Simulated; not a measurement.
# In2Se3: how settings move the results, part 3 of 4

The task, for In2Se3: relax the cell with several choices of functional.

DFT PBEsol, scalar-relativistic, plane waves, PAW for the base; runs at other levels say so in their headings and inputs. Earlier steps stand in the parts before. Steps at another level of theory say so in their titles or inputs.

### Step 5. Relaxation, functional: PBE

input.yaml

```yaml
crystal:
  lattice:
    - [3.9754087609, 0.0, 0.0]
    - [1.986098734, 3.4440312671, 0.0]
    - [0.0164400351, 0.028333768, 9.864078364]
  atoms:
    - { symbol: In, position: [0.33315194, 0.33416877, 0.8103707] }
    - { symbol: In, position: [0.66684806, 0.66583123, 0.1896293] }
    - { symbol: Se, position: [0.0, 0.0, 0.0] }
    - { symbol: Se, position: [0.3334388, 0.33118431, 0.32365472] }
    - { symbol: Se, position: [0.6665612, 0.66881569, 0.67634528] }
basis:
  ecutwfc: 420
kpoints:
  mp_grid: { grid: [10, 10, 4] }
hamiltonian:
  xc: pbe
scf:
  occupations: { method: gaussian, width: 0.01 }
output:
  forces: true
  stress: true
  eigenvalues: true
relax:
  adjacent_minimum: "off"
  f_tol: 0.01
  max_steps: 60
  cell: { stress_tol: 0.05 }
```

Run with:

```sh
$ dft run input.yaml --threads 1 --pin off --max-ram 2560MiB --backend cpu --events-out ev --progress --plain --runs-dir out
```

Standard output:

```text
Warning: RAYON_NUM_THREADS=1 ignored (pool sized by the plan → 1); use --threads N
Engine: dft, x86_64-unknown-linux-gnu
Pseudopotentials: kind: paw
Pseudopotential: In, paw, valence charge 13, recommended cutoff 420 eV (normal), In.paw
Pseudopotential: Se, paw, valence charge 16, recommended cutoff 420 eV (normal), Se.paw
Functional definition: PBE
  parameter kappa = 0.804
  parameter beta = 0.06672455060314922
  exchange = pbe_x(kappa = kappa, mu = beta*pi^2/3)
  correlation = pbe_c(beta = beta)
Crystal: 5 atoms, lattice volume = 135.053 Å³
Basis set: ecut = 420 eV, 2667 PW (Γ), exchange–correlation on 54×54×144 points (8 copies of the dense FFT grid, shifted against one another)
Bands: 45, of which v1, the nominal top of the filled ones, is band 37 counted from 1 (36 counted from 0)
Symmetry: 2 space group operations
Space group: P-1 (ITA 2), of the structure as read, at distance tolerance 5.1e-5 Å
k-points: 204 of 400
Non-local potential: In, projectors of the file, l = 0: 2, l = 1: 2, l = 2: 2, l = 3: 2
Non-local potential: Se, projectors of the file, l = 0: 2, l = 1: 2, l = 2: 3, l = 3: 1
PAW form: soft (Blöchl's): semilocal exchange-correlation on the pseudo side does not see the compensation charge
PAW one-centre angular grid: In, 590 points (default); XC on 64 Gauss nodes
PAW one-centre angular grid: Se, 590 points (default); XC on 64 Gauss nodes
Initial density: superposition of atomic densities (neutral atoms: chi_scale 0, normalization atom), corrected by the library's trained network
Initial wavefunctions: pseudopotential atomic-orbital guess
Functional: x = pbe(κ = 0.804, μ = 0.2195149727645171), c = pbe(β = 0.06672455060314922)
SCF iter   1: F=—  HF=-27605.312737 eV  |F-HF|=—  |Δ(HF+E_count)|=         —  Δρ=1.37e-3  dr2=6.13e-3  ethr=1.77e-3  ⟨swp⟩=6.4  Hψ=35167  notcnv=0
preconditioner: auto → Resta (q_TF=auto, 2.468 Å⁻¹)  ε∞=3.3  [insulator: Δε(μ)=0.261 eV  Ē_g=13.937 eV  σ=0.010 eV  W_gap=1.00  n_scr=36 (ndim 8)  ℏωp=21.2 eV  f_vac=0.115  D(μ)=0.00/eV (n_scr^D=0)  ε∞_Penn≈3.3]
SCF iter   2: F=—  HF=-27605.309045 eV  |F-HF|=—  |Δ(HF+E_count)|=   3.69e-3  Δρ=8.39e-4  dr2=1.17e-3  ethr=8.29e-6  ⟨swp⟩=2.9  Hψ=16913  notcnv=0  defer=545
SCF iter   3: F=—  HF=-27605.308899 eV  |F-HF|=—  |Δ(HF+E_count)|=   1.46e-4  Δρ=3.28e-4  dr2=2.24e-4  ethr=1.59e-6  ⟨swp⟩=2.2  Hψ=15770  notcnv=0  defer=545
SCF iter   4: F=—  HF=-27605.308915 eV  |F-HF|=—  |Δ(HF+E_count)|=   1.58e-5  Δρ=1.12e-4  dr2=1.55e-5  ethr=3.02e-7  ⟨swp⟩=2.4  Hψ=15866  notcnv=0  defer=545
SCF iter   5: F=—  HF=-27605.308928 eV  |F-HF|=—  |Δ(HF+E_count)|=   1.33e-5  Δρ=3.60e-5  dr2=3.17e-6  ethr=2.10e-8  ⟨swp⟩=2.0  Hψ=15028  notcnv=0  defer=545
SCF iter   6: F=—  HF=-27605.308929 eV  |F-HF|=—  |Δ(HF+E_count)|=   1.01e-6  Δρ=1.18e-5  dr2=3.58e-7  ethr=4.29e-9  ⟨swp⟩=2.0  Hψ=10471  notcnv=0  defer=545
SCF iter   7: F=-27605.308930 eV  HF=-27605.308930 eV  |F-HF|=1.57e-8  |Δ(HF+E_count)|=   2.28e-7  Δρ=4.99e-6  dr2=3.71e-8  ethr=1.35e-10  ⟨swp⟩=9.1  Hψ=42883  notcnv=0
SCF 1 converged in 7 iterations: F = -27605.308930 eV  dr2 = 3.71e-8
relax step   1: F+E_penalty+E_count = -27605.30892970 eV  Δ(F+E_penalty+E_count) = +0.000e0 eV  max|allowed force component| = 2.382e-1 eV/Å  Δτ_max = 0.0000 Å  P = +1.816 GPa  Ω = 135.053 Å³  (7 SCF iters, dr2 threshold 1.00e-7 eV, accepted)
Crystal: 5 atoms, lattice volume = 141.902 Å³
Basis set: ecut = 420 eV, 2805 PW (Γ), exchange–correlation on 54×54×144 points (8 copies of the dense FFT grid, shifted against one another)
Initial density: handed on by an earlier stage of this run
Initial wavefunctions: those handed on with the density
iter 1 solved again at ethr=1.17e-5 eV; its pass at ethr=3.10e-3 eV (dr2=8.65e-3 eV) is discarded
SCF iter   1: F=—  HF=-27605.322454 eV  |F-HF|=—  |Δ(HF+E_count)|=         —  Δρ=2.01e-3  dr2=7.96e-3  ethr=1.17e-5  ⟨swp⟩=3.5  Hψ=48877  notcnv=0
preconditioner: auto → Resta (q_TF=auto, 2.448 Å⁻¹)  ε∞=3.3  [insulator: Δε(μ)=0.225 eV  Ē_g=13.686 eV  σ=0.010 eV  W_gap=1.00  n_scr=36 (ndim 8)  ℏωp=20.7 eV  f_vac=0.128  D(μ)=0.00/eV (n_scr^D=0)  ε∞_Penn≈3.3]
SCF iter   2: F=—  HF=-27605.320701 eV  |F-HF|=—  |Δ(HF+E_count)|=   1.75e-3  Δρ=9.64e-4  dr2=1.52e-3  ethr=1.08e-5  ⟨swp⟩=2.9  Hψ=14972  notcnv=0  defer=2
SCF iter   3: F=—  HF=-27605.320591 eV  |F-HF|=—  |Δ(HF+E_count)|=   1.10e-4  Δρ=3.14e-4  dr2=4.75e-4  ethr=2.05e-6  ⟨swp⟩=2.1  Hψ=15322  notcnv=0  defer=1
SCF iter   4: F=—  HF=-27605.320618 eV  |F-HF|=—  |Δ(HF+E_count)|=   2.68e-5  Δρ=1.35e-4  dr2=4.72e-5  ethr=6.42e-7  ⟨swp⟩=2.8  Hψ=17529  notcnv=0
SCF iter   5: F=—  HF=-27605.320644 eV  |F-HF|=—  |Δ(HF+E_count)|=   2.67e-5  Δρ=4.64e-5  dr2=3.96e-6  ethr=6.38e-8  ⟨swp⟩=2.0  Hψ=16752  notcnv=0
SCF iter   6: F=—  HF=-27605.320651 eV  |F-HF|=—  |Δ(HF+E_count)|=   6.84e-6  Δρ=1.72e-5  dr2=5.27e-7  ethr=5.35e-9  ⟨swp⟩=2.0  Hψ=16728  notcnv=0
SCF iter   7: F=-27605.320653 eV  HF=-27605.320653 eV  |F-HF|=1.84e-7  |Δ(HF+E_count)|=   1.52e-6  Δρ=4.83e-6  dr2=4.52e-8  ethr=6.76e-10  ⟨swp⟩=5.7  Hψ=39998  notcnv=0
SCF 2 converged in 7 iterations: F = -27605.320653 eV  dr2 = 4.52e-8
relax step   2: F+E_penalty+E_count = -27605.32065298 eV  Δ(F+E_penalty+E_count) = -1.172e-2 eV  max|allowed force component| = 2.486e-1 eV/Å  Δτ_max = 0.0139 Å  P = -1.066 GPa  Ω = 141.902 Å³  energy of the carried Pulay correction = -1.242e-3 eV  (7 SCF iters, dr2 threshold 5.00e-7 eV, accepted)
Crystal: 5 atoms, lattice volume = 142.374 Å³
Basis set: ecut = 420 eV, 2829 PW (Γ), exchange–correlation on 54×54×144 points (8 copies of the dense FFT grid, shifted against one another)
iter 1 solved again at ethr=3.24e-5 eV; its pass at ethr=3.10e-3 eV (dr2=2.40e-2 eV) is discarded
SCF iter   1: F=—  HF=-27605.340594 eV  |F-HF|=—  |Δ(HF+E_count)|=         —  Δρ=4.71e-3  dr2=2.32e-2  ethr=3.24e-5  ⟨swp⟩=2.4  Hψ=42393  notcnv=0
preconditioner: auto → Resta (q_TF=auto, 2.446 Å⁻¹)  ε∞=3.2  [insulator: Δε(μ)=0.323 eV  Ē_g=13.792 eV  σ=0.010 eV  W_gap=1.00  n_scr=36 (ndim 8)  ℏωp=20.6 eV  f_vac=0.142  D(μ)=0.00/eV (n_scr^D=0)  ε∞_Penn≈3.2]
SCF iter   2: F=—  HF=-27605.333509 eV  |F-HF|=—  |Δ(HF+E_count)|=   7.09e-3  Δρ=2.04e-3  dr2=4.05e-3  ethr=3.14e-5  ⟨swp⟩=3.2  Hψ=15536  notcnv=0
SCF iter   3: F=—  HF=-27605.332735 eV  |F-HF|=—  |Δ(HF+E_count)|=   7.74e-4  Δρ=3.62e-4  dr2=2.49e-4  ethr=5.48e-6  ⟨swp⟩=3.1  Hψ=18008  notcnv=0
SCF iter   4: F=—  HF=-27605.332838 eV  |F-HF|=—  |Δ(HF+E_count)|=   1.03e-4  Δρ=1.94e-4  dr2=1.21e-4  ethr=3.36e-7  ⟨swp⟩=2.1  Hψ=18372  notcnv=0
SCF iter   5: F=—  HF=-27605.332833 eV  |F-HF|=—  |Δ(HF+E_count)|=   4.38e-6  Δρ=4.75e-5  dr2=7.09e-6  ethr=1.64e-7  ⟨swp⟩=2.0  Hψ=16726  notcnv=0
SCF iter   6: F=—  HF=-27605.332837 eV  |F-HF|=—  |Δ(HF+E_count)|=   3.44e-6  Δρ=1.71e-5  dr2=7.44e-7  ethr=9.58e-9  ⟨swp⟩=2.3  Hψ=13534  notcnv=0
SCF iter   7: F=-27605.332838 eV  HF=-27605.332838 eV  |F-HF|=5.94e-9  |Δ(HF+E_count)|=   1.07e-6  Δρ=6.89e-6  dr2=1.45e-7  ethr=6.76e-10  ⟨swp⟩=5.3  Hψ=39213  notcnv=0
SCF 3 converged in 7 iterations: F = -27605.332838 eV  dr2 = 1.45e-7
relax step   3: F+E_penalty+E_count = -27605.33283793 eV  Δ(F+E_penalty+E_count) = -1.218e-2 eV  max|allowed force component| = 4.341e-2 eV/Å  Δτ_max = 0.0790 Å  P = -0.058 GPa  Ω = 142.374 Å³  energy of the carried Pulay correction = -1.324e-3 eV  (7 SCF iters, dr2 threshold 5.00e-7 eV, accepted)
[... 11 lines left out ...]
relax step   4: F+E_penalty+E_count = -27605.33805744 eV  Δ(F+E_penalty+E_count) = -5.220e-3 eV  max|allowed force component| = 6.441e-2 eV/Å  Δτ_max = 0.0226 Å  P = -0.006 GPa  Ω = 143.589 Å³  energy of the carried Pulay correction = -1.533e-3 eV  (6 SCF iters, dr2 threshold 5.00e-7 eV, accepted)
[... 12 lines left out ...]
relax step   5: F+E_penalty+E_count = -27605.33905727 eV  Δ(F+E_penalty+E_count) = -9.998e-4 eV  max|allowed force component| = 4.755e-2 eV/Å  Δτ_max = 0.0453 Å  P = +0.039 GPa  Ω = 145.330 Å³  energy of the carried Pulay correction = -1.827e-3 eV  (7 SCF iters, dr2 threshold 2.59e-7 eV, accepted)
[... 11 lines left out ...]
relax step   6: F+E_penalty+E_count = -27605.33935171 eV  Δ(F+E_penalty+E_count) = -2.944e-4 eV  max|allowed force component| = 4.929e-3 eV/Å  Δτ_max = 0.0195 Å  P = -0.002 GPa  Ω = 146.450 Å³  energy of the carried Pulay correction = -2.013e-3 eV  (6 SCF iters, dr2 threshold 1.41e-7 eV, accepted)
[... 15 lines left out ...]
relax step   7: F+E_penalty+E_count = -27605.33931507 eV  Δ(F+E_penalty+E_count) = +3.663e-5 eV  max|allowed force component| = 3.905e-3 eV/Å  Δτ_max = 0.0153 Å  P = +0.010 GPa  Ω = 147.138 Å³  energy of the carried Pulay correction = -2.126e-3 eV  (10 SCF iters, accepted)
[... 14 lines left out ...]
relax step   8: F+E_penalty+E_count = -27605.33926651 eV  Δ(F+E_penalty+E_count) = +4.857e-5 eV  max|allowed force component| = 3.303e-4 eV/Å  Δτ_max = 0.0072 Å  P = +0.000 GPa  Ω = 147.507 Å³  energy of the carried Pulay correction = -2.186e-3 eV  (9 SCF iters, accepted)
Initial wavefunctions: pseudopotential atomic-orbital guess (no wavefunctions were taken with the density)
iter 1 solved again at ethr=2.58e-7 eV; its pass at ethr=3.10e-3 eV (dr2=1.91e-4 eV) is discarded
SCF iter   1: F=—  HF=-27605.319453 eV  |F-HF|=—  |Δ(HF+E_count)|=         —  Δρ=8.31e-4  dr2=3.38e-5  ethr=2.58e-7  ⟨swp⟩=3.2  Hψ=58472  notcnv=0
preconditioner: auto → Resta (q_TF=auto, 2.432 Å⁻¹)  ε∞=3.2  [insulator: Δε(μ)=0.421 eV  Ē_g=13.788 eV  σ=0.010 eV  W_gap=1.00  n_scr=38 (ndim 8)  ℏωp=20.3 eV  f_vac=0.171  D(μ)=0.00/eV (n_scr^D=0)  ε∞_Penn≈3.2]
SCF iter   2: F=—  HF=-27605.333843 eV  |F-HF|=—  |Δ(HF+E_count)|=   1.44e-2  Δρ=4.18e-4  dr2=7.05e-6  ethr=4.56e-8  ⟨swp⟩=3.1  Hψ=17518  notcnv=0
SCF iter   3: F=—  HF=-27605.340646 eV  |F-HF|=—  |Δ(HF+E_count)|=   6.80e-3  Δρ=1.03e-4  dr2=1.27e-6  ethr=9.52e-9  ⟨swp⟩=3.0  Hψ=15500  notcnv=0
SCF iter   4: F=—  HF=-27605.341173 eV  |F-HF|=—  |Δ(HF+E_count)|=   5.27e-4  Δρ=2.23e-5  dr2=3.90e-7  ethr=1.71e-9  ⟨swp⟩=2.4  Hψ=12980  notcnv=0
SCF iter   5: F=—  HF=-27605.341192 eV  |F-HF|=—  |Δ(HF+E_count)|=   1.98e-5  Δρ=8.26e-6  dr2=5.91e-8  ethr=5.28e-10  ⟨swp⟩=2.0  Hψ=11029  notcnv=0
SCF iter   6: F=—  HF=-27605.341195 eV  |F-HF|=—  |Δ(HF+E_count)|=   2.82e-6  Δρ=2.80e-6  dr2=2.71e-8  ethr=7.99e-11  ⟨swp⟩=2.0  Hψ=16724  notcnv=0
SCF iter   7: F=—  HF=-27605.341195 eV  |F-HF|=—  |Δ(HF+E_count)|=   2.47e-7  Δρ=1.13e-6  dr2=1.05e-8  ethr=3.66e-11  ⟨swp⟩=2.0  Hψ=10704  notcnv=0
SCF iter   8: F=—  HF=-27605.341195 eV  |F-HF|=—  |Δ(HF+E_count)|=   1.12e-8  Δρ=4.16e-7  dr2=1.54e-9  ethr=1.42e-11  ⟨swp⟩=2.0  Hψ=10948  notcnv=0
SCF iter   9: F=—  HF=-27605.341195 eV  |F-HF|=—  |Δ(HF+E_count)|=  8.08e-10  Δρ=1.44e-7  dr2=1.82e-10  ethr=2.08e-12  ⟨swp⟩=2.0  Hψ=10973  notcnv=0
SCF iter  10: F=-27605.341195 eV  HF=-27605.341195 eV  |F-HF|=1.46e-11  |Δ(HF+E_count)|=  1.02e-10  Δρ=3.05e-8  dr2=2.17e-12  ethr=1.00e-12  ⟨swp⟩=5.1  Hψ=33621  notcnv=0
SCF 9 converged in 10 iterations: F = -27605.341195 eV  dr2 = 2.17e-12
relax step   9: F+E_penalty+E_count = -27605.34119550 eV  Δ(F+E_penalty+E_count) = -1.929e-3 eV  max|allowed force component| = 4.198e-4 eV/Å  Δτ_max = 0.0000 Å  P = -0.006 GPa  Ω = 147.507 Å³  stress off target by 7.73e-3 GPa  SCF on the basis re-selected at this cell (its energy is not comparable with the rows above)  (10 SCF iters)
basis re-selected at this cell: Δ(F+E_penalty+E_count) = -1.929e-3 eV, ΔP = -0.006 GPa vs the last step (what re-selecting the basis moved, of the pressure what is left beyond the Pulay correction that the steps carried, after the strain that the cell walked since its last selection, with what the two solves' SCF thresholds leave and, on support functions, any second-order correction that the steps lacked; it is no measure of the basis error at this ecutwfc). This SCF's stress stands 7.73e-3 GPa from its target on what of the cell is left free (relax.cell.stress_tol is 5.00e-2 GPa) and its largest allowed force component is 4.20e-4 eV/Å (relax.f_tol is 1.00e-2 eV/Å): within both
SCF converged after 10 iterations
Free energy (F): -27605.341195 eV
Harris-Foulkes:  -27605.341195 eV  (|F-HF|=1.46e-11)
Internal energy: -27605.341195 eV  (E = F + TS)
E sigma→0 (E₀):  -27605.341195 eV
Fermi energy:    6.097923 eV
--- Per-component energies (eV) ---
  E_band       = -1342.681439
  E_kinetic    = 840.091257
  E_local      = -11939.360167  (includes V_loc(G=0)·N_el)
  E_nonlocal   = -1050.758234
  E_hartree    = 5626.591090
  E_xc         = -740.913325
  E_vxc        = -490.275360  (∫ρ·V_xc dr)
  E_paw        = -14047.490321  (= ΣΔE_a)
  E_vpaw       = 44.440693  (= ΣTr[D̂ρ^β])
  E_aug_tail   = -0.001729  (compensation charges beyond the density's cutoff)
  E_ewald      = -6293.499767
  E_smearing   = -0.000000  (= −TS)
  E_closure    = -0.000000  (closes the sum)
  Σ components = -27605.341195   (vs F -27605.341195, Δ=0.00e0)
--- Forces (eV/Å), atoms counted from 1 ---
  atom   1  In    -0.00030332    -0.00032715    -0.00024267
  atom   2  In     0.00030332     0.00032715     0.00024267
  atom   3  Se     0.00000000     0.00000000     0.00000000
  atom   4  Se    -0.00004711    -0.00005081    -0.00041978
  atom   5  Se     0.00004711     0.00005081     0.00041978
  max |Σ_I F_I| component: 0.00e0 eV/Å
--- Stress (GPa, compression-positive) ---
       -0.006934      -0.000730       0.000878
       -0.000730      -0.005362       0.000916
        0.000878       0.000916      -0.004996
  P = ⅓ Tr σ = -0.0058 GPa (-0.058 kbar)
--- Band table (eV; the first three rows and the last of 204) ---
  k-point 0: bands = ["-40.6766", "-40.6766", "-40.6643", "-40.6642", "-40.6587", "-40.5292", "-40.5292", "-40.5292", "-40.5292", "-40.5024", "-40.5024", "-40.5024", "-40.5024", "-40.4924", "-40.4924", "-7.9568", "-7.9568", "-7.9462", "-7.9462", "-7.9393", "-7.9381", "-7.8659", "-7.8659", "-7.8567", "-7.8567", "-6.8785", "-6.3480", "-5.8728", "0.9380", "2.6941", "5.4945", "5.4954", "5.6338", "5.6963", "5.6965", "5.8219", "5.8229", "7.0453", "8.7173", "9.1747", "11.0667", "11.0672", "11.6704", "12.2414", "12.2431"]
  k-point 1: bands = ["-40.6766", "-40.6766", "-40.6643", "-40.6642", "-40.6587", "-40.5292", "-40.5292", "-40.5292", "-40.5292", "-40.5024", "-40.5024", "-40.5024", "-40.5024", "-40.4924", "-40.4924", "-7.9568", "-7.9568", "-7.9462", "-7.9462", "-7.9393", "-7.9381", "-7.8659", "-7.8659", "-7.8567", "-7.8567", "-6.8726", "-6.3655", "-5.8597", "0.8991", "2.8052", "5.3753", "5.4913", "5.4922", "5.7069", "5.7073", "5.8143", "5.8151", "7.3540", "8.6097", "9.1686", "11.0582", "11.0589", "11.6804", "12.2613", "12.2627"]
  k-point 2: bands = ["-40.6766", "-40.6766", "-40.6643", "-40.6642", "-40.6587", "-40.5292", "-40.5292", "-40.5292", "-40.5292", "-40.5024", "-40.5024", "-40.5024", "-40.5024", "-40.4924", "-40.4924", "-7.9569", "-7.9569", "-7.9462", "-7.9462", "-7.9393", "-7.9381", "-7.8659", "-7.8659", "-7.8567", "-7.8567", "-6.8665", "-6.3825", "-5.8474", "0.8629", "2.9234", "5.1536", "5.4883", "5.4893", "5.7189", "5.7198", "5.8052", "5.8056", "7.6718", "8.4460", "9.1630", "11.0499", "11.0507", "11.6902", "12.2811", "12.2824"]
  k-point 203: bands = ["-40.6765", "-40.6763", "-40.6643", "-40.6643", "-40.6586", "-40.5292", "-40.5292", "-40.5289", "-40.5289", "-40.5025", "-40.5025", "-40.5025", "-40.5024", "-40.4923", "-40.4923", "-8.2973", "-8.2068", "-7.9428", "-7.9237", "-7.9145", "-7.8947", "-7.8577", "-7.8401", "-7.8140", "-7.8107", "-5.8521", "-5.3198", "-5.0733", "0.3436", "1.1775", "2.1208", "3.9517", "4.0204", "4.0833", "4.6967", "5.7074", "5.7302", "6.4783", "8.5119", "9.6884", "11.5820", "11.7583", "11.8040", "11.9112", "13.6695"]
--- Relaxed structure (8 steps of the walk, 8 accepted, 1 SCFs on fresh bases) ---
  F+E_penalty+E_count = -27605.34119550 eV   max|allowed force component| = 4.198e-4 eV/Å   (the final SCF, on the basis selected at the relaxed cell)
  cell:  # Å, volume = 147.5066 Å³
    - [4.011350677264183, 0.0010468096189317623, -0.002226242508739225]
    - [2.004962062064348, 3.47425183304468, -0.004371954153644291]
    - [0.011072213721257246, 0.01924619113915707, 10.585807656055271]
  atoms:
    - { symbol: In, position: [0.3333604262127361, 0.3339268688276934, 0.8219506222373929] }
    - { symbol: In, position: [0.6666395737872638, 0.6660731311723062, 0.17804937776260685] }
    - { symbol: Se, position: [0.0, 0.0, 0.0] }
    - { symbol: Se, position: [0.3333185828158356, 0.3324195251505742, 0.30494214626396876] }
    - { symbol: Se, position: [0.6666814171841645, 0.6675804748494255, 0.6950578537360312] }
```

Run time: 11 min. Hardware: 1 thread of Intel Xeon at 2.70GHz, shared host; peak memory 1.1 GiB.

Relaxation path:

```
step  E - E(step 1) (eV/cell)  largest force component (eV/Å)  pressure (GPa)  volume (Å³)
   1                   0.0000                          0.2382            1.82       135.05
   2                  -0.0117                          0.2486           -1.07       141.90
   3                  -0.0239                          0.0434           -0.06       142.37
   4                  -0.0291                          0.0644           -0.01       143.59
   5                  -0.0301                          0.0475            0.04       145.33
   6                  -0.0304                          0.0049            0.00       146.45
   7                  -0.0304                          0.0039            0.01       147.14
   8                  -0.0303                          0.0003            0.00       147.51
   9                  -0.0323                          0.0004           -0.01       147.51
```

Step 1 is the start. Step 9 repeats the geometry before it on a plane-wave basis chosen anew for that cell, so its energy need not be comparable with the rows above.

|  | before | after | change |
| --- | --- | --- | --- |
| a (Å) | 3.975 | 4.011 | +0.9 % |
| b (Å) | 3.976 | 4.011 | +0.9 % |
| c (Å) | 9.864 | 10.586 | +7.3 % |
| α (°) | 89.81 | 89.94 | +0.1 % |
| β (°) | 89.90 | 89.97 | +0.1 % |
| γ (°) | 60.03 | 60.00 | -0.1 % |
| volume (Å³/atom) | 27.01 | 29.50 | +9.2 % |
| shortest distance (Å) | 2.649 | 2.677 | +1.1 % |
| space group (0.01 Å) | P-1 | C2/m | changed |

The end holds layers, chains or molecules that no bond joins, and this functional has no dispersion term, so the space between them comes out too large.

The run keeps the 2 symmetry operations of the start, so it could not have lowered the symmetry.

This run gives -5521.0682 eV/atom at zero smearing, volume 29.50 Å³/atom and a gap of 0.42 eV on the mesh.

(Part 3 of 4 ends here.)
